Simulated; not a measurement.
# MgO2: biaxial against axial strain

The task, for MgO2: strain the cell in the xy plane and along z independently.

Computed with an electronic-structure code (DFT PBEsol, scalar-relativistic, plane waves, PAW, unless a step's input says otherwise).

**1. Starting point**

Symmetry: R-3m, No. 166, trigonal system. Conventional cell: a = 3.210 Å, b = 3.210 Å, c = 10.482 Å, α = 90.00°, β = 90.00°, γ = 120.00°. Mg (site symmetry -3m) has 6 O at 2.11 Å in its first shell of neighbours. Around O (site symmetry 3m) lie 1 O at 1.49 Å and 3 Mg at 2.11 Å.

As a file:

```xyz
3
Lattice="1.6048 0.9265 3.4940 -1.6048 0.9265 3.4940 0.0000 -1.8530 3.4940" Properties=species:S:1:pos:R:3 pbc="T T T"
Mg    0.0000    0.0000    0.0000
O     0.0000    0.0000    4.4945
O     0.0000    0.0000    5.9874
```

It goes back to an entry of the Materials Project, which need not be the stable form.

No relaxation comes first: the listed cell is the starting point.

**2. The reference cell**

Reference values: F = -3033.6422 eV; pressure -4.83 GPa; largest force 0.304 eV/Å; gap on the mesh 2.23 eV. It was computed beforehand with the settings of the runs below.

**3. Next: biaxial against axial strain**

The cell is strained by p along both x and y and by q along z, with fractional coordinates fixed.

**4. At p = -0.080, q = -0.080**

File input.yaml:

```yaml
crystal:
  lattice:
    - [1.4763801347, 0.8523884682, 3.2144605649]
    - [-1.4763801347, 0.8523884682, 3.2144605649]
    - [0.0, -1.7047769364, 3.2144605649]
  atoms:
    - { symbol: Mg, position: [0.0, 0.0, 0.0] }
    - { symbol: O, position: [0.428786, 0.428786, 0.428786] }
    - { symbol: O, position: [0.571214, 0.571214, 0.571214] }
basis:
  ecutwfc: 420
kpoints:
  mp_grid: { grid: [12, 12, 12] }
hamiltonian:
  xc: pbesol
scf:
  occupations: { method: gaussian, width: 0.05 }
output:
  forces: true
  stress: true
  eigenvalues: true
```

The run is started by

```bash
$ dft run input.yaml --threads 1 --pin off --max-ram 2560MiB --backend cpu --events-out ev --progress --plain --runs-dir out
```

What it wrote (excerpt; [...] marks lines left out):

```text
Warning: RAYON_NUM_THREADS=1 ignored (pool sized by the plan → 1); use --threads N
[...]
Pseudopotentials: kind: paw
Pseudopotential: Mg, paw, valence charge 10, recommended cutoff 420 eV (normal), Mg.paw
Pseudopotential: O, paw, valence charge 6, recommended cutoff 420 eV (normal), O.paw
Functional definition: PBEsol
[...]
Crystal: 3 atoms, lattice volume = 24.271 Å³
Basis set: ecut = 420 eV, 461 PW (Γ), exchange–correlation on 50×50×50 points (8 copies of the dense FFT grid, shifted against one another)
Bands: 15, of which v1, the nominal top of the filled ones, is band 11 counted from 1 (10 counted from 0)
Symmetry: 12 space group operations
Space group: R-3m (ITA 166), of the structure as read, at distance tolerance 2.9e-5 Å
[...]
SCF converged after 6 iterations
Free energy (F): -3032.963325 eV
[...]
E sigma→0 (E₀):  -3032.963325 eV
Fermi energy:    11.853970 eV
[...]
--- Forces (eV/Å), atoms counted from 1 ---
  atom   1  Mg    -0.00000000    -0.00000000     0.00000000
  atom   2  O     -0.00000000    -0.00000000    -1.23381596
  atom   3  O      0.00000000     0.00000000     1.23381596
[...]
--- Stress (GPa, compression-positive) ---
       37.222203       0.000000       0.000000
        0.000000      37.222203      -0.000000
        0.000000       0.000000      65.275001
  P = ⅓ Tr σ = 46.5731 GPa (465.731 kbar)
--- Band table (eV; the first three rows and the last of 189) ---
  k-point 0: bands = ["-62.7801", "-29.7606", "-29.7064", "-29.7064", "-13.9641", "-4.6316", "0.2306", "5.4297", "5.4297", "8.6548", "8.6548", "15.1847", "16.0114", "24.2418", "25.3774"]
[...]
```

It took 3.2 s on 1 thread of AMD EPYC 7R32 (Zen 2), shared host; peak memory 0.39 GiB.

**5. p = -0.080, q = 0.000**

Changes to input.yaml since step 4:

```diff
@@ -2,5 +2,5 @@
   lattice:
-    - [1.4763801347, 0.8523884682, 3.2144605649]
-    - [-1.4763801347, 0.8523884682, 3.2144605649]
-    - [0.0, -1.7047769364, 3.2144605649]
+    - [1.4763801347, 0.8523884682, 3.4939788749]
+    - [-1.4763801347, 0.8523884682, 3.4939788749]
+    - [0.0, -1.7047769364, 3.4939788749]
   atoms:
```

The run is started by

```bash
$ dft run input.yaml --threads 1 --pin off --max-ram 2560MiB --backend cpu --events-out ev --progress --plain --runs-dir out
```

What it wrote (excerpt; [...] marks lines left out):

```text
[...]
SCF converged after 6 iterations
Free energy (F): -3033.342776 eV
[...]
E sigma→0 (E₀):  -3033.342776 eV
Fermi energy:    9.116677 eV
[...]
--- Forces (eV/Å), atoms counted from 1 ---
  atom   1  Mg    -0.00000000     0.00000000    -0.00000000
  atom   2  O     -0.00000000     0.00000000     1.61946268
  atom   3  O      0.00000000    -0.00000000    -1.61946268
[...]
--- Stress (GPa, compression-positive) ---
       28.092680       0.000000       0.000000
        0.000000      28.092680      -0.000000
        0.000000      -0.000000      -1.569972
  P = ⅓ Tr σ = 18.2051 GPa (182.051 kbar)
--- Band table (eV; the first three rows and the last of 189) ---
  k-point 0: bands = ["-64.2830", "-31.2247", "-31.2247", "-31.2227", "-13.6588", "-6.7741", "-0.3543", "4.9939", "4.9939", "7.2633", "7.2633", "12.8431", "14.1765", "21.0563", "22.6273"]
[...]
```

Wall time 3.4 s (1 thread of AMD EPYC 7R32 (Zen 2), shared host); peak memory 0.4 GiB.

**6. p = -0.080, q = 0.080**

Changes to input.yaml since step 5:

```diff
@@ -2,5 +2,5 @@
   lattice:
-    - [1.4763801347, 0.8523884682, 3.4939788749]
-    - [-1.4763801347, 0.8523884682, 3.4939788749]
-    - [0.0, -1.7047769364, 3.4939788749]
+    - [1.4763801347, 0.8523884682, 3.7734971849]
+    - [-1.4763801347, 0.8523884682, 3.7734971849]
+    - [0.0, -1.7047769364, 3.7734971849]
   atoms:
```

The run is started by

```bash
$ dft run input.yaml --threads 1 --pin off --max-ram 2560MiB --backend cpu --events-out ev --progress --plain --runs-dir out
```

What it wrote (excerpt; [...] marks lines left out):

```text
[...]
SCF converged after 6 iterations
Free energy (F): -3033.049792 eV
[...]
E sigma→0 (E₀):  -3033.049792 eV
Fermi energy:    7.006596 eV
[...]
--- Forces (eV/Å), atoms counted from 1 ---
  atom   1  Mg     0.00000000     0.00000000     0.00000000
  atom   2  O      0.00000000    -0.00000000     2.41130931
  atom   3  O      0.00000000     0.00000000    -2.41130931
[...]
--- Stress (GPa, compression-positive) ---
       22.505656       0.000000      -0.000000
        0.000000      22.505656       0.000000
       -0.000000       0.000000     -39.105379
  P = ⅓ Tr σ = 1.9686 GPa (19.686 kbar)
--- Band table (eV; the first three rows and the last of 189) ---
  k-point 0: bands = ["-65.6651", "-32.6180", "-32.6180", "-32.5721", "-13.5469", "-8.4797", "-0.7916", "4.5694", "4.5694", "6.1603", "6.1603", "10.1794", "13.1666", "18.8032", "19.9443"]
[...]
```

It took 3.6 s on 1 thread of AMD EPYC 7R32 (Zen 2), shared host; peak memory 0.41 GiB.

**7. p = 0.000, q = -0.080**

Changes to input.yaml since step 6:

```diff
@@ -2,5 +2,5 @@
   lattice:
-    - [1.4763801347, 0.8523884682, 3.7734971849]
-    - [-1.4763801347, 0.8523884682, 3.7734971849]
-    - [0.0, -1.7047769364, 3.7734971849]
+    - [1.604761016, 0.9265092046, 3.2144605649]
+    - [-1.604761016, 0.9265092046, 3.2144605649]
+    - [0.0, -1.8530184092, 3.2144605649]
   atoms:
```

The run is started by

```bash
$ dft run input.yaml --threads 1 --pin off --max-ram 2560MiB --backend cpu --events-out ev --progress --plain --runs-dir out
```

What it wrote (excerpt; [...] marks lines left out):

```text
[...]
SCF converged after 6 iterations
Free energy (F): -3033.386403 eV
[...]
E sigma→0 (E₀):  -3033.386403 eV
Fermi energy:    9.481503 eV
[...]
--- Forces (eV/Å), atoms counted from 1 ---
  atom   1  Mg    -0.00000000     0.00000000     0.00000000
  atom   2  O      0.00000000     0.00000000    -2.94779011
  atom   3  O     -0.00000000    -0.00000000     2.94779011
[...]
--- Stress (GPa, compression-positive) ---
       -1.215994       0.000000       0.000000
        0.000000      -1.215994      -0.000000
        0.000000      -0.000000      44.567646
  P = ⅓ Tr σ = 14.0452 GPa (140.452 kbar)
--- Band table (eV; the first three rows and the last of 189) ---
  k-point 0: bands = ["-65.5032", "-32.5032", "-32.4197", "-32.4197", "-15.3738", "-6.1987", "-0.9001", "3.3175", "3.3175", "6.8370", "6.8370", "11.7643", "14.1179", "21.4113", "21.7001"]
[...]
```

It took 3.4 s on 1 thread of AMD EPYC 7R32 (Zen 2), shared host; peak memory 0.4 GiB.

**8. At p = 0.000, q = 0.080**

Changes to input.yaml since step 7:

```diff
@@ -2,5 +2,5 @@
   lattice:
-    - [1.604761016, 0.9265092046, 3.2144605649]
-    - [-1.604761016, 0.9265092046, 3.2144605649]
-    - [0.0, -1.8530184092, 3.2144605649]
+    - [1.604761016, 0.9265092046, 3.7734971849]
+    - [-1.604761016, 0.9265092046, 3.7734971849]
+    - [0.0, -1.8530184092, 3.7734971849]
   atoms:
```

The run is started by

```bash
$ dft run input.yaml --threads 1 --pin off --max-ram 2560MiB --backend cpu --events-out ev --progress --plain --runs-dir out
```

What it wrote (excerpt; [...] marks lines left out):

```text
Warning: RAYON_NUM_THREADS=1 ignored (pool sized by the plan → 1); use --threads N
[...]
[... 4 set-up lines as earlier in the session ...]
[...]
Crystal: 3 atoms, lattice volume = 33.663 Å³
[...]
  atom   3  O      0.00000000     0.00000000    -1.49409183
[...]
--- Stress (GPa, compression-positive) ---
       -4.350739       0.000000       0.000000
        0.000000      -4.350739       0.000000
        0.000000       0.000000     -36.063020
  P = ⅓ Tr σ = -14.9215 GPa (-149.215 kbar)
--- Band table (eV; the first three rows and the last of 189) ---
  k-point 0: bands = ["-67.9999", "-34.9441", "-34.9441", "-34.9313", "-14.7104", "-9.7476", "-1.7651", "2.6406", "2.6406", "4.4342", "4.4342", "8.6041", "9.8731", "16.0789", "17.7029"]
[...]
```

Run time: 4.1 s. Hardware: 1 thread of AMD EPYC 7R32 (Zen 2), shared host; peak memory 0.39 GiB.

**9. Point p = 0.080, q = -0.080**

Changes to input.yaml since step 8:

```diff
@@ -2,5 +2,5 @@
   lattice:
-    - [1.604761016, 0.9265092046, 3.7734971849]
-    - [-1.604761016, 0.9265092046, 3.7734971849]
-    - [0.0, -1.8530184092, 3.7734971849]
+    - [1.7331418973, 1.000629941, 3.2144605649]
+    - [-1.7331418973, 1.000629941, 3.2144605649]
+    - [0.0, -2.0012598819, 3.2144605649]
   atoms:
```

The run is started by

```bash
$ dft run input.yaml --threads 1 --pin off --max-ram 2560MiB --backend cpu --events-out ev --progress --plain --runs-dir out
```

What it wrote (excerpt; [...] marks lines left out):

```text
[...]
SCF converged after 6 iterations
Free energy (F): -3033.047110 eV
[...]
E sigma→0 (E₀):  -3033.047110 eV
Fermi energy:    7.629847 eV
[...]
--- Forces (eV/Å), atoms counted from 1 ---
  atom   1  Mg     0.00000000     0.00000000    -0.00000000
  atom   2  O      0.00000000    -0.00000000    -3.87093215
  atom   3  O     -0.00000000     0.00000000     3.87093215
[...]
--- Stress (GPa, compression-positive) ---
      -18.929243       0.000000       0.000000
        0.000000     -18.929243       0.000000
        0.000000       0.000000      33.088215
  P = ⅓ Tr σ = -1.5901 GPa (-15.901 kbar)
--- Band table (eV; the first three rows and the last of 189) ---
  k-point 0: bands = ["-67.8601", "-34.8747", "-34.7641", "-34.7641", "-16.4753", "-7.4290", "-1.7257", "1.7700", "1.7700", "5.5174", "5.5174", "9.0936", "12.6866", "18.7544", "18.7544"]
[...]
```

Wall time 3.7 s (1 thread of AMD EPYC 7R32 (Zen 2), shared host); peak memory 0.42 GiB.

**10. p = 0.080, q = 0.000**

Changes to input.yaml since step 9:

```diff
@@ -2,5 +2,5 @@
   lattice:
-    - [1.7331418973, 1.000629941, 3.2144605649]
-    - [-1.7331418973, 1.000629941, 3.2144605649]
-    - [0.0, -2.0012598819, 3.2144605649]
+    - [1.7331418973, 1.000629941, 3.4939788749]
+    - [-1.7331418973, 1.000629941, 3.4939788749]
+    - [0.0, -2.0012598819, 3.4939788749]
   atoms:
```

The run is started by

```bash
$ dft run input.yaml --threads 1 --pin off --max-ram 2560MiB --backend cpu --events-out ev --progress --plain --runs-dir out
```

What it wrote (excerpt; [...] marks lines left out):

```text
[...]
SCF converged after 6 iterations
Free energy (F): -3033.246591 eV
[...]
E sigma→0 (E₀):  -3033.246591 eV
Fermi energy:    6.114092 eV
[...]
--- Forces (eV/Å), atoms counted from 1 ---
  atom   1  Mg    -0.00000000     0.00000000     0.00000000
  atom   2  O      0.00000000    -0.00000000    -0.38941718
  atom   3  O      0.00000000     0.00000000     0.38941718
[...]
--- Stress (GPa, compression-positive) ---
      -18.518737       0.000000      -0.000000
        0.000000     -18.518737       0.000000
        0.000000       0.000000      -7.476485
  P = ⅓ Tr σ = -14.8380 GPa (-148.380 kbar)
--- Band table (eV; the first three rows and the last of 189) ---
  k-point 0: bands = ["-68.9908", "-35.9706", "-35.9100", "-35.9100", "-15.9160", "-9.2464", "-2.1406", "1.5185", "1.5185", "4.2365", "4.2365", "8.1757", "9.7927", "16.1979", "18.1091"]
[...]
```

It took 3.8 s on 1 thread of AMD EPYC 7R32 (Zen 2), shared host; peak memory 0.42 GiB.

**11. p = 0.080, q = 0.080**

Changes to input.yaml since step 10:

```diff
@@ -2,5 +2,5 @@
   lattice:
-    - [1.7331418973, 1.000629941, 3.4939788749]
-    - [-1.7331418973, 1.000629941, 3.4939788749]
-    - [0.0, -2.0012598819, 3.4939788749]
+    - [1.7331418973, 1.000629941, 3.7734971849]
+    - [-1.7331418973, 1.000629941, 3.7734971849]
+    - [0.0, -2.0012598819, 3.7734971849]
   atoms:
@@ -21 +21,5 @@
   eigenvalues: true
+  write_density: true
+  write_potential: true
+  elf: true
+  volumetric_format: npy
```

The run is started by

```bash
$ dft run input.yaml --threads 1 --pin off --max-ram 2560MiB --backend cpu --events-out ev --progress --plain --runs-dir out
```

What it wrote:

```text
[... 31 lines left out ...]
SCF 1 converged in 6 iterations: F = -3032.880774 eV  dr2 = 6.42e-9
SCF converged after 6 iterations
Free energy (F): -3032.880774 eV
Harris-Foulkes:  -3032.880774 eV  (|F-HF|=3.66e-9)
Internal energy: -3032.880774 eV  (E = F + TS)
E sigma→0 (E₀):  -3032.880774 eV
Fermi energy:    4.287206 eV
--- Per-component energies (eV) ---
  E_band       = -404.585406
  E_kinetic    = 416.077392
  E_local      = -2305.736042  (includes V_loc(G=0)·N_el)
  E_nonlocal   = 192.121223
  E_hartree    = 805.198136
  E_xc         = -171.667980
  E_vxc        = -220.494215  (∫ρ·V_xc dr)
  E_paw        = -584.431876  (= ΣΔE_a)
  E_vpaw       = -96.955042  (= ΣTr[D̂ρ^β])
  E_aug_tail   = 0.004600  (compensation charges beyond the density's cutoff)
  E_ewald      = -1384.575665
  E_core_change = 0.129438  (= ΣΔE_core)
  E_smearing   = -0.000000  (= −TS)
  E_closure    = 0.000000  (closes the sum)
  Σ components = -3032.880774   (vs F -3032.880774, Δ=0.00e0)
--- Forces (eV/Å), atoms counted from 1 ---
  atom   1  Mg    -0.00000000    -0.00000000     0.00000000
  atom   2  O      0.00000000     0.00000000     1.05314773
  atom   3  O      0.00000000    -0.00000000    -1.05314773
  max |Σ_I F_I| component: 6.94e-18 eV/Å
--- Stress (GPa, compression-positive) ---
      -16.924801       0.000000       0.000000
        0.000000     -16.924801      -0.000000
       -0.000000      -0.000000     -30.579846
  P = ⅓ Tr σ = -21.4765 GPa (-214.765 kbar)
--- Band table (eV; the first three rows and the last of 189) ---
  k-point 0: bands = ["-70.0358", "-36.9877", "-36.9668", "-36.9668", "-15.6094", "-10.7231", "-2.4548", "1.2455", "1.2455", "3.2111", "3.2111", "7.3604", "7.4001", "14.0536", "15.9154"]
  k-point 1: bands = ["-70.0358", "-36.9876", "-36.9675", "-36.9669", "-15.5883", "-10.7338", "-2.4168", "1.0825", "1.2308", "3.1739", "3.1831", "7.2863", "7.6889", "14.0986", "16.0351"]
  k-point 2: bands = ["-70.0357", "-36.9873", "-36.9696", "-36.9674", "-15.5301", "-10.7633", "-2.3105", "0.6700", "1.1909", "3.0836", "3.1073", "7.2174", "8.3097", "14.2182", "15.5013"]
  k-point 188: bands = ["-70.0358", "-36.9887", "-36.9668", "-36.9668", "-15.2443", "-11.6779", "-0.4909", "0.8738", "0.8738", "3.7528", "3.7528", "4.8185", "8.5707", "11.0211", "16.3779"]
```

Wall time 5.9 s (1 thread of AMD EPYC 7R32 (Zen 2), shared host); peak memory 0.43 GiB.

The maps below are laid out on this run's own conventional cell (a, b, c = 3.466, 3.466, 11.320 Å).

Density in a lattice plane of the grid's cell (edges 3.47 and 11.32 Å, at 0.000 of the third edge), which holds Mg and O.

Values in e/Å³, 12 rows by 6 columns:
```
 0.09  0.08  0.18  0.29  0.18  0.08
 0.01  0.03  0.07  0.12  0.07  0.03
 0.02  0.05  0.18  0.34  0.18  0.05
 0.17  0.12  0.09  0.11  0.09  0.12
 6.67  2.05  0.18  0.05  0.18  2.05
 1.23  0.46  0.07  0.02  0.07  0.46
 6.67  2.05  0.18  0.05  0.18  2.05
 0.17  0.12  0.09  0.11  0.09  0.12
 0.02  0.05  0.18  0.34  0.18  0.05
 0.01  0.03  0.07  0.12  0.07  0.03
 0.09  0.08  0.18  0.29  0.18  0.08
31.41  2.14  0.09  0.09  0.09  2.14
```
Columns run along the first of these edges and rows up along the second, over one cell in 6 and 12 even steps from the bottom left corner. Atoms in the plane (fractional): Mg at (0.00, 0.00), O at (0.00, 0.43), O at (0.00, 0.57).

ELF in the same plane.

Ten even steps from ' ' (0.01) to '@' (0.84):
```
==::  ==**==  ::
    --##%%##--  
      ......    
    ..--==--..  
    --##@@##--  
      ..::..    
====::      ::==
**@@@@--  --@@@@
==@@%%::  ::%%@@
##==..      ..==
==@@%%::  ::%%@@
**@@@@--  --@@@@
====::      ::==
      ..::..    
    --##@@##--  
    ..--==--..  
      ......    
    --##%%##--  
==::  ==**==  ::
..==          ==
```
Columns run along the first of these edges and rows up along the second, over one cell in 8 and 20 even steps from the bottom left corner. Atoms in the plane (fractional): Mg at (0.00, 0.00), O at (0.00, 0.43), O at (0.00, 0.57).

Both are smooth fields of the valence electrons: close to the nuclei they are not physical.

Maxima of ELF outside the ion cores: 0.90 in the shell around O, 0.7 Å from O; 0.88 beside O, off the lines to its neighbours, 0.7 Å from O; 0.65 on the O–O line, 0.8 Å from O.

(Continued in part 2 of 3.)
